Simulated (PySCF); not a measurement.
# HfF4: a look at the electrons

Aim: take HfF4 and analyse its density (charges, bond critical points, surface potential), see where an electron leaves and enters and measure its response to a uniform field.

Computed with PySCF 2.14.0. Level: levels as typed in each script, gas phase, geometry from GFN2-xTB.

### 1 The system as given

SMILES `F[Hf](F)(F)F`, 5 atoms, charge 0, spin multiplicity 1.

Bond lengths: F1–Hf2 1.821 Å, Hf2–F3 1.821 Å, Hf2–F4 1.822 Å, Hf2–F5 1.821 Å. Angles: F1–Hf2–F3 109.6°, F1–Hf2–F4 109.5°, F1–Hf2–F5 109.4°, F3–Hf2–F4 109.4°, F3–Hf2–F5 109.5°, F4–Hf2–F5 109.4°.

Coordinates:

| atom | x (Å) | y (Å) | z (Å) |
| --- | --- | --- | --- |
| F1 | -1.2411 | -0.8197 | -1.0513 |
| Hf2 | 0.0001 | 0.0001 | -0.0004 |
| F3 | 1.2409 | 0.8223 | -1.0488 |
| F4 | 0.8222 | -1.2407 | 1.0499 |
| F5 | -0.8226 | 1.2372 | 1.0534 |

### 2 Density, bond paths and surface potential (wB97X/def2-tzvp)

Contents of input.py:

```python
import numpy as np
from pyscf import gto, scf, dft
from pyscf.scf import atom_ks, atom_hf
from scipy.linalg import block_diag

def solve(mol, dm0=None, hcore=None):
    mf = (dft.UKS if mol.spin else dft.RKS)(mol, xc='wb97x')
    mf.grids.level = 3
    mf = mf.density_fit(auxbasis='def2-universal-jkfit')
    mf.conv_tol, mf.max_cycle = 1e-8, 80
    if hcore is not None:
        mf.get_hcore = lambda *args: hcore
    mf.kernel(dm0)
    if not mf.converged:
        mf = mf.newton().run(mf.mo_coeff, mf.mo_occ, max_cycle=30)
    assert mf.converged, 'SCF not converged'
    return mf

mol = gto.M(atom='''
F     -1.24110    -0.81974    -1.05131
Hf     0.00007     0.00013    -0.00040
F      1.24090     0.82228    -1.04882
F      0.82220    -1.24071     1.04989
F     -0.82257     1.23716     1.05340
''', basis='def2-tzvp', ecp={'Hf': 'def2-tzvp'}, charge=0, spin=0, verbose=4)
mf = solve(mol)
mf.analyze()
# spherically averaged free atoms, for the promolecule
atom_ks.AtomSphAverageRKS.init_guess_by_vsap = lambda self, mol=None: self.init_guess_by_minao(mol)  # core potentials
atm = atom_ks.get_atm_nrks(mol, xc='wb97x')
pro = block_diag(*[(atm[a[0]][2] * atm[a[0]][3]) @ atm[a[0]][2].T for a in mol._atom])
np.savez('result.npz', e=mf.e_tot, c=mf.mo_coeff, occ=mf.mo_occ, eps=mf.mo_energy, pro=pro, dip=mf.dip_moment(verbose=0), s2=mf.spin_square()[0])
```

Run with:

```bash
$ OMP_NUM_THREADS=1 python input.py
```

What it wrote:

```text
[ENV] PYSCF_TMPDIR <dir>
[ENV] PYSCF_MAX_MEMORY 2200
[INPUT] verbose = 4
[INPUT] num. atoms = 5
[INPUT] num. electrons = 48
[INPUT] charge = 0
[INPUT] spin (= nelec alpha-beta = 2S) = 0
[INPUT] symmetry False subgroup None
[INPUT] Mole.unit = angstrom
[INPUT] Symbol           X                Y                Z      unit          X                Y                Z       unit  Magmom
[INPUT]  1 F     -1.241100000000  -0.819740000000  -1.051310000000 AA   -2.345339093198  -1.549084093351  -1.986687972016 Bohr   0.0
[INPUT]  2 Hf     0.000070000000   0.000130000000  -0.000400000000 AA    0.000132280829   0.000245664396  -0.000755890450 Bohr   0.0
[INPUT]  3 F      1.240900000000   0.822280000000  -1.048820000000 AA    2.344961147973   1.553883997707  -1.981982553966 Bohr   0.0
[INPUT]  4 F      0.822200000000  -1.240710000000   1.049890000000 AA    1.553732819617  -2.344602100009   1.984004560920 Bohr   0.0
[INPUT]  5 F     -0.822570000000   1.237160000000   1.053400000000 AA   -1.554432018283   2.337893572267   1.990637499617 Bohr   0.0

nuclear repulsion = 211.992455018437
number of shells = 58
number of NR pGTOs = 246
number of NR cGTOs = 164
basis = def2-tzvp
ecp = {'Hf': 'def2-tzvp'}

******** <class 'pyscf.df.df_jk.DFRKS'> ********
method = DFRKS
initial guess = minao
damping factor = 0
level_shift factor = 0
DIIS = <class 'pyscf.scf.diis.CDIIS'>
diis_start_cycle = 1
diis_space = 8
diis_damp = 0
SCF conv_tol = 1e-08
SCF conv_tol_grad = None
SCF max_cycles = 80
direct_scf = False
XC library pyscf.dft.libxc version 7.0.0
    S. Lehtola, C. Steigemann, M. J.T. Oliveira, and M. A.L. Marques.,  SoftwareX 7, 1–5 (2018)
XC functionals = wb97x
    J.-D. Chai and M. Head-Gordon.,  J. Chem. Phys. 128, 084106 (2008)
radial grids:
    Treutler-Ahlrichs [JCP 102, 346 (1995); DOI:10.1063/1.469408] (M4) radial grids

becke partition: Becke, JCP 88, 2547 (1988); DOI:10.1063/1.454033
pruning grids: <function nwchem_prune at 0x76f0b499b600>
grids dens level: 3
symmetrized grids: False
atomic radii adjust function: <function treutler_atomic_radii_adjust at 0x76f0b499bba0>
small_rho_cutoff = 0
Set gradient conv threshold to 0.0001
Initial guess from minao.
tot grids = 80840
******** <class 'pyscf.df.df.DF'> ********
auxbasis = def2-universal-jkfit
******** <class 'pyscf.df.df.DF'> ********
auxbasis = auxmol.basis = def2-universal-jkfit
init E= -427.854283158065
  HOMO = -0.73880767939226  LUMO = -0.205593755990208  gap/eV = 14.50949
cycle= 1 E= -447.642126607979  delta_E= -19.8  |g|= 1.17  |ddm|= 8.06
  HOMO = -0.4117967846184  LUMO = 0.0523977181624531  gap/eV = 12.63138
cycle= 2 E= -447.530308421891  delta_E= 0.112  |g|= 1.53  |ddm|= 1.03
  HOMO = -0.532051718047542  LUMO = 0.0461654836267265  gap/eV = 15.73409
cycle= 3 E= -447.842634535419  delta_E= -0.312  |g|= 0.0462  |ddm|= 0.61
  HOMO = -0.542415723076806  LUMO = 0.0411826267173474  gap/eV = 15.88052
cycle= 4 E= -447.843177989676  delta_E= -0.000543  |g|= 0.0217  |ddm|= 0.0614
  HOMO = -0.542153402456165  LUMO = 0.0420320097584543  gap/eV = 15.89649
cycle= 5 E= -447.843273854185  delta_E= -9.59e-05  |g|= 0.00262  |ddm|= 0.0228
  HOMO = -0.542643770447229  LUMO = 0.0418533521646012  gap/eV = 15.90498
cycle= 6 E= -447.843278160318  delta_E= -4.31e-06  |g|= 0.00068  |ddm|= 0.00658
  HOMO = -0.542608780312797  LUMO = 0.0418553094165226  gap/eV = 15.90408
cycle= 7 E= -447.843278361391  delta_E= -2.01e-07  |g|= 0.000395  |ddm|= 0.00139
  HOMO = -0.542603275920731  LUMO = 0.0418581007752508  gap/eV = 15.90400
cycle= 8 E= -447.843278386485  delta_E= -2.51e-08  |g|= 0.000104  |ddm|= 0.000276
  HOMO = -0.542599035739502  LUMO = 0.0418597888006254  gap/eV = 15.90393
cycle= 9 E= -447.843278388487  delta_E= -2e-09  |g|= 7.69e-06  |ddm|= 7.82e-05
  HOMO = -0.542600335914831  LUMO = 0.04185972083555  gap/eV = 15.90397
Extra cycle  E= -447.843278388518  delta_E= -3.14e-11  |g|= 4.61e-06  |ddm|= 1.28e-05
converged SCF energy = -447.843278388518
**** SCF Summaries ****
Total Energy =                        -447.843278388518229
Nuclear Repulsion Energy =             211.992455018436630
One-electron Energy =                -1060.686076757368710
Two-electron Energy =                  400.850343350413823
Two-electron Coulomb Energy =          448.897745687953204
DFT Exchange-Correlation Energy =      -48.047402337539353
HOMO-LUMO gap [eV] =                    15.903968217505733
**** MO energy ****
MO #1   energy= -24.7388299302245  occ= 2
MO #2   energy= -24.7386494110681  occ= 2
MO #3   energy= -24.7386007774728  occ= 2
MO #4   energy= -24.7385065681305  occ= 2
MO #5   energy= -2.64447637841439  occ= 2
MO #6   energy= -1.5262313982231   occ= 2
MO #7   energy= -1.52597650597475  occ= 2
MO #8   energy= -1.52590656763184  occ= 2
MO #9   energy= -1.30362945335795  occ= 2
MO #10  energy= -1.25175266567586  occ= 2
MO #11  energy= -1.25173570850924  occ= 2
MO #12  energy= -1.25158500538755  occ= 2
MO #13  energy= -0.598211019417597 occ= 2
MO #14  energy= -0.598162066875009 occ= 2
MO #15  energy= -0.598055818430994 occ= 2
MO #16  energy= -0.592417358428199 occ= 2
MO #17  energy= -0.592314469862601 occ= 2
MO #18  energy= -0.581887713287101 occ= 2
MO #19  energy= -0.545803434161968 occ= 2
MO #20  energy= -0.545715686296413 occ= 2
MO #21  energy= -0.545616891743993 occ= 2
MO #22  energy= -0.54267012223468  occ= 2
MO #23  energy= -0.542656516409544 occ= 2
MO #24  energy= -0.542600335914831 occ= 2
MO #25  energy= 0.04185972083555   occ= 0
MO #26  energy= 0.104315550159272  occ= 0
MO #27  energy= 0.104562410394243  occ= 0
MO #28  energy= 0.113148610609253  occ= 0
MO #29  energy= 0.113340906458507  occ= 0
MO #30  energy= 0.113447512710865  occ= 0
MO #31  energy= 0.195797678400892  occ= 0
MO #32  energy= 0.195836105963642  occ= 0
MO #33  energy= 0.195838202040374  occ= 0
MO #34  energy= 0.232226575527688  occ= 0
MO #35  energy= 0.254311275661283  occ= 0
MO #36  energy= 0.254371693396192  occ= 0
MO #37  energy= 0.285141102743742  occ= 0
MO #38  energy= 0.285297247417997  occ= 0
MO #39  energy= 0.285310631157603  occ= 0
MO #40  energy= 0.609095639548141  occ= 0
MO #41  energy= 0.609110485579797  occ= 0
MO #42  energy= 0.609242003365738  occ= 0
MO #43  energy= 0.662059011504528  occ= 0
MO #44  energy= 0.703222220835336  occ= 0
MO #45  energy= 0.703473739564492  occ= 0
MO #46  energy= 0.703543099534871  occ= 0
MO #47  energy= 0.761994970141807  occ= 0
MO #48  energy= 0.762371235359871  occ= 0
MO #49  energy= 0.762439910001666  occ= 0
MO #50  energy= 0.817246944896563  occ= 0
MO #51  energy= 0.81726231231748   occ= 0
MO #52  energy= 0.817406997176297  occ= 0
MO #53  energy= 0.878458755451781  occ= 0
MO #54  energy= 0.87873308529269   occ= 0
MO #55  energy= 0.945919950199112  occ= 0
MO #56  energy= 0.946009463032689  occ= 0
MO #57  energy= 0.946011871005141  occ= 0
MO #58  energy= 0.946797142697254  occ= 0
MO #59  energy= 0.946915110623962  occ= 0
MO #60  energy= 0.947240907632312  occ= 0
MO #61  energy= 1.04137562241592   occ= 0
MO #62  energy= 1.0417528345589    occ= 0
MO #63  energy= 1.05688307043693   occ= 0
...
pop of  2 F 4pz           0.00152
pop of  2 F 3dxy          0.00412
pop of  2 F 3dyz          0.00319
pop of  2 F 3dz^2         0.00312
pop of  2 F 3dxz          0.00547
pop of  2 F 3dx2-y2       0.00335
pop of  2 F 4dxy          0.00197
pop of  2 F 4dyz          0.00150
pop of  2 F 4dz^2         0.00116
pop of  2 F 4dxz          0.00276
pop of  2 F 4dx2-y2       0.00132
pop of  2 F 4f-3          0.00007
pop of  2 F 4f-2          0.00014
pop of  2 F 4f-1          0.00005
pop of  2 F 4f+0          0.00006
pop of  2 F 4f+1          0.00010
pop of  2 F 4f+2          0.00009
pop of  2 F 4f+3          0.00007
pop of  3 F 1s            1.99966
pop of  3 F 2s            1.93989
pop of  3 F 3s            0.03656
pop of  3 F 4s            0.01576
pop of  3 F 5s            0.00021
pop of  3 F 2px           1.93707
pop of  3 F 2py           1.91845
pop of  3 F 2pz           1.92815
pop of  3 F 3px           0.02203
pop of  3 F 3py           0.03495
pop of  3 F 3pz           0.02846
pop of  3 F 4px           0.00128
pop of  3 F 4py           0.00183
pop of  3 F 4pz           0.00156
pop of  3 F 3dxy          0.00415
pop of  3 F 3dyz          0.00540
pop of  3 F 3dz^2         0.00312
pop of  3 F 3dxz          0.00321
pop of  3 F 3dx2-y2       0.00326
pop of  3 F 4dxy          0.00197
pop of  3 F 4dyz          0.00272
pop of  3 F 4dz^2         0.00116
pop of  3 F 4dxz          0.00150
pop of  3 F 4dx2-y2       0.00128
pop of  3 F 4f-3          0.00006
pop of  3 F 4f-2          0.00014
pop of  3 F 4f-1          0.00010
pop of  3 F 4f+0          0.00006
pop of  3 F 4f+1          0.00004
pop of  3 F 4f+2          0.00009
pop of  3 F 4f+3          0.00007
pop of  4 F 1s            1.99966
pop of  4 F 2s            1.93987
pop of  4 F 3s            0.03659
pop of  4 F 4s            0.01577
pop of  4 F 5s            0.00021
pop of  4 F 2px           1.93702
pop of  4 F 2py           1.91862
pop of  4 F 2pz           1.92797
pop of  4 F 3px           0.02205
pop of  4 F 3py           0.03483
pop of  4 F 3pz           0.02858
pop of  4 F 4px           0.00129
pop of  4 F 4py           0.00183
pop of  4 F 4pz           0.00157
pop of  4 F 3dxy          0.00413
pop of  4 F 3dyz          0.00540
pop of  4 F 3dz^2         0.00314
pop of  4 F 3dxz          0.00323
pop of  4 F 3dx2-y2       0.00325
pop of  4 F 4dxy          0.00197
pop of  4 F 4dyz          0.00272
pop of  4 F 4dz^2         0.00116
pop of  4 F 4dxz          0.00151
pop of  4 F 4dx2-y2       0.00128
pop of  4 F 4f-3          0.00006
pop of  4 F 4f-2          0.00014
pop of  4 F 4f-1          0.00010
pop of  4 F 4f+0          0.00006
pop of  4 F 4f+1          0.00005
pop of  4 F 4f+2          0.00009
pop of  4 F 4f+3          0.00007
 ** Mulliken atomic charges  **
charge of    0F =     -0.89188
charge of    1Hf =      3.57226
charge of    2F =     -0.89194
charge of    3F =     -0.89421
charge of    4F =     -0.89422
Dipole moment(X, Y, Z, Debye):  0.00306,  0.00553, -0.01315
Spherically averaged atomic KS for {'Hf', 'F'}

******** <class 'pyscf.scf.atom_ks.AtomSphAverageRKS'> ********
method = AtomSphAverageRKS
initial guess = vsap
damping factor = 0
level_shift factor = 0
diis_start_cycle = 1
diis_space = 12
SCF conv_tol = 1e-09
SCF conv_tol_grad = None
SCF max_cycles = 50
direct_scf = True
direct_scf_tol = 1e-13
XC library pyscf.dft.libxc version 7.0.0
    S. Lehtola, C. Steigemann, M. J.T. Oliveira, and M. A.L. Marques.,  SoftwareX 7, 1–5 (2018)
XC functionals = wb97x
    J.-D. Chai and M. Head-Gordon.,  J. Chem. Phys. 128, 084106 (2008)
radial grids:
    Treutler-Ahlrichs [JCP 102, 346 (1995); DOI:10.1063/1.469408] (M4) radial grids

becke partition: Becke, JCP 88, 2547 (1988); DOI:10.1063/1.454033
pruning grids: <function nwchem_prune at 0x76f0b499b600>
grids dens level: 3
symmetrized grids: False
atomic radii adjust function: <function treutler_atomic_radii_adjust at 0x76f0b499bba0>
User specified grid scheme (100, 434)
small_rho_cutoff = 0
Set gradient conv threshold to 3.16228e-05
tot grids = 25232
init E= 112.430145449995
cycle= 1 E= 112.426088491237  delta_E= -0.00406  |g|=    0  |ddm|= 0.0464
cycle= 2 E= 112.426081132817  delta_E= -7.36e-06  |g|=    0  |ddm|= 0.00631
cycle= 3 E= 112.426080889299  delta_E= -2.44e-07  |g|=    0  |ddm|= 0.00119
cycle= 4 E= 112.426080846098  delta_E= -4.32e-08  |g|=    0  |ddm|= 0.000569
cycle= 5 E= 112.426080786137  delta_E= -6e-08  |g|=    0  |ddm|= 0.000283
cycle= 6 E= 112.426080785418  delta_E= -7.19e-10  |g|=    0  |ddm|= 7.45e-05
Extra cycle  E= 112.426080784992  delta_E= -4.26e-10  |g|=    0  |ddm|= 5.81e-05
Atomic HF for atom  F  converged. SCF energy = 112.426080784992

******** <class 'pyscf.scf.atom_ks.AtomSphAverageRKS'> ********
method = AtomSphAverageRKS
initial guess = vsap
damping factor = 0
level_shift factor = 0
diis_start_cycle = 1
diis_space = 12
SCF conv_tol = 1e-09
SCF conv_tol_grad = None
SCF max_cycles = 50
direct_scf = True
direct_scf_tol = 1e-13
XC library pyscf.dft.libxc version 7.0.0
    S. Lehtola, C. Steigemann, M. J.T. Oliveira, and M. A.L. Marques.,  SoftwareX 7, 1–5 (2018)
XC functionals = wb97x
    J.-D. Chai and M. Head-Gordon.,  J. Chem. Phys. 128, 084106 (2008)
radial grids:
    Treutler-Ahlrichs [JCP 102, 346 (1995); DOI:10.1063/1.469408] (M4) radial grids

becke partition: Becke, JCP 88, 2547 (1988); DOI:10.1063/1.454033
pruning grids: <function nwchem_prune at 0x76f0b499b600>
grids dens level: 3
symmetrized grids: False
atomic radii adjust function: <function treutler_atomic_radii_adjust at 0x76f0b499bba0>
User specified grid scheme (100, 434)
small_rho_cutoff = 0
Set gradient conv threshold to 3.16228e-05
tot grids = 23792
init E= 181.369246346511
cycle= 1 E= 164.386134415962  delta_E=  -17  |g|=    0  |ddm|= 3.82
cycle= 2 E= 164.369114688016  delta_E= -0.017  |g|=    0  |ddm|= 0.94
cycle= 3 E= 164.353815470015  delta_E= -0.0153  |g|=    0  |ddm|= 0.406
cycle= 4 E= 164.353210215162  delta_E= -0.000605  |g|=    0  |ddm|= 0.203
cycle= 5 E= 164.352557779522  delta_E= -0.000652  |g|=    0  |ddm|= 0.0764
cycle= 6 E= 164.352543469045  delta_E= -1.43e-05  |g|=    0  |ddm|= 0.0331
cycle= 7 E= 164.352529298703  delta_E= -1.42e-05  |g|=    0  |ddm|= 0.011
cycle= 8 E= 164.352528888837  delta_E= -4.1e-07  |g|=    0  |ddm|= 0.00583
cycle= 9 E= 164.352528509214  delta_E= -3.8e-07  |g|=    0  |ddm|= 0.00179
cycle= 10 E= 164.352528495183  delta_E= -1.4e-08  |g|=    0  |ddm|= 0.0011
cycle= 11 E= 164.352528482692  delta_E= -1.25e-08  |g|=    0  |ddm|= 0.000324
cycle= 12 E= 164.352528482162  delta_E= -5.3e-10  |g|=    0  |ddm|= 0.000215
Extra cycle  E= 164.35252848192  delta_E= -2.42e-10  |g|=    0  |ddm|= 8.51e-05
Atomic HF for atom  Hf  converged. SCF energy = 164.35252848192
```

Run time: 9.5 s. Hardware: 1 thread of Intel Xeon 6975P-C (Granite Rapids), shared host; peak memory 0.62 GiB.

The free atoms at the end serve only for the promolecule density; their printed energies are not used.

### 3 What the saved matrices give

Deformation density: the molecule less spherical free atoms.

Hf2–F3 and Hf2–F5: +0.04 e/Å³ at the bond critical point (bond length 1.82 Å, Mayer order 1.0). In all, 1.5 electrons are displaced relative to the promolecule. A small or negative value marks a very polar bond or one between electron-rich atoms, whose free-atom densities already overlap strongly.

Topology of the density (QTAIM).

5 nuclei, 4 bond, 0 ring and 0 cage critical points: 5 − 4 + 0 − 0 = 1, as the Poincaré–Hopf relation requires.

```tsv
bond	length (Å)	ρ (a.u.)	∇²ρ (a.u.)	ε	H (a.u.)
Hf2–F3 (×4)	1.821	0.158	+0.87	0.00	−0.050
```

Polar or intermediate (positive Laplacian, negative energy density H): ρ = 0.158, ∇²ρ = +0.87, H = −0.050 a.u.

On the 0.001 a.u. surface of the density.

The lowest local ionisation energy is 16.5 eV, 1.7 Å from F4, and at symmetry-equivalent points. For comparison, the highest occupied orbital lies at −14.8 eV.

About 88 Å³; the dipole moment is 0.0 D.

(Part 1 of 3 ends here.)
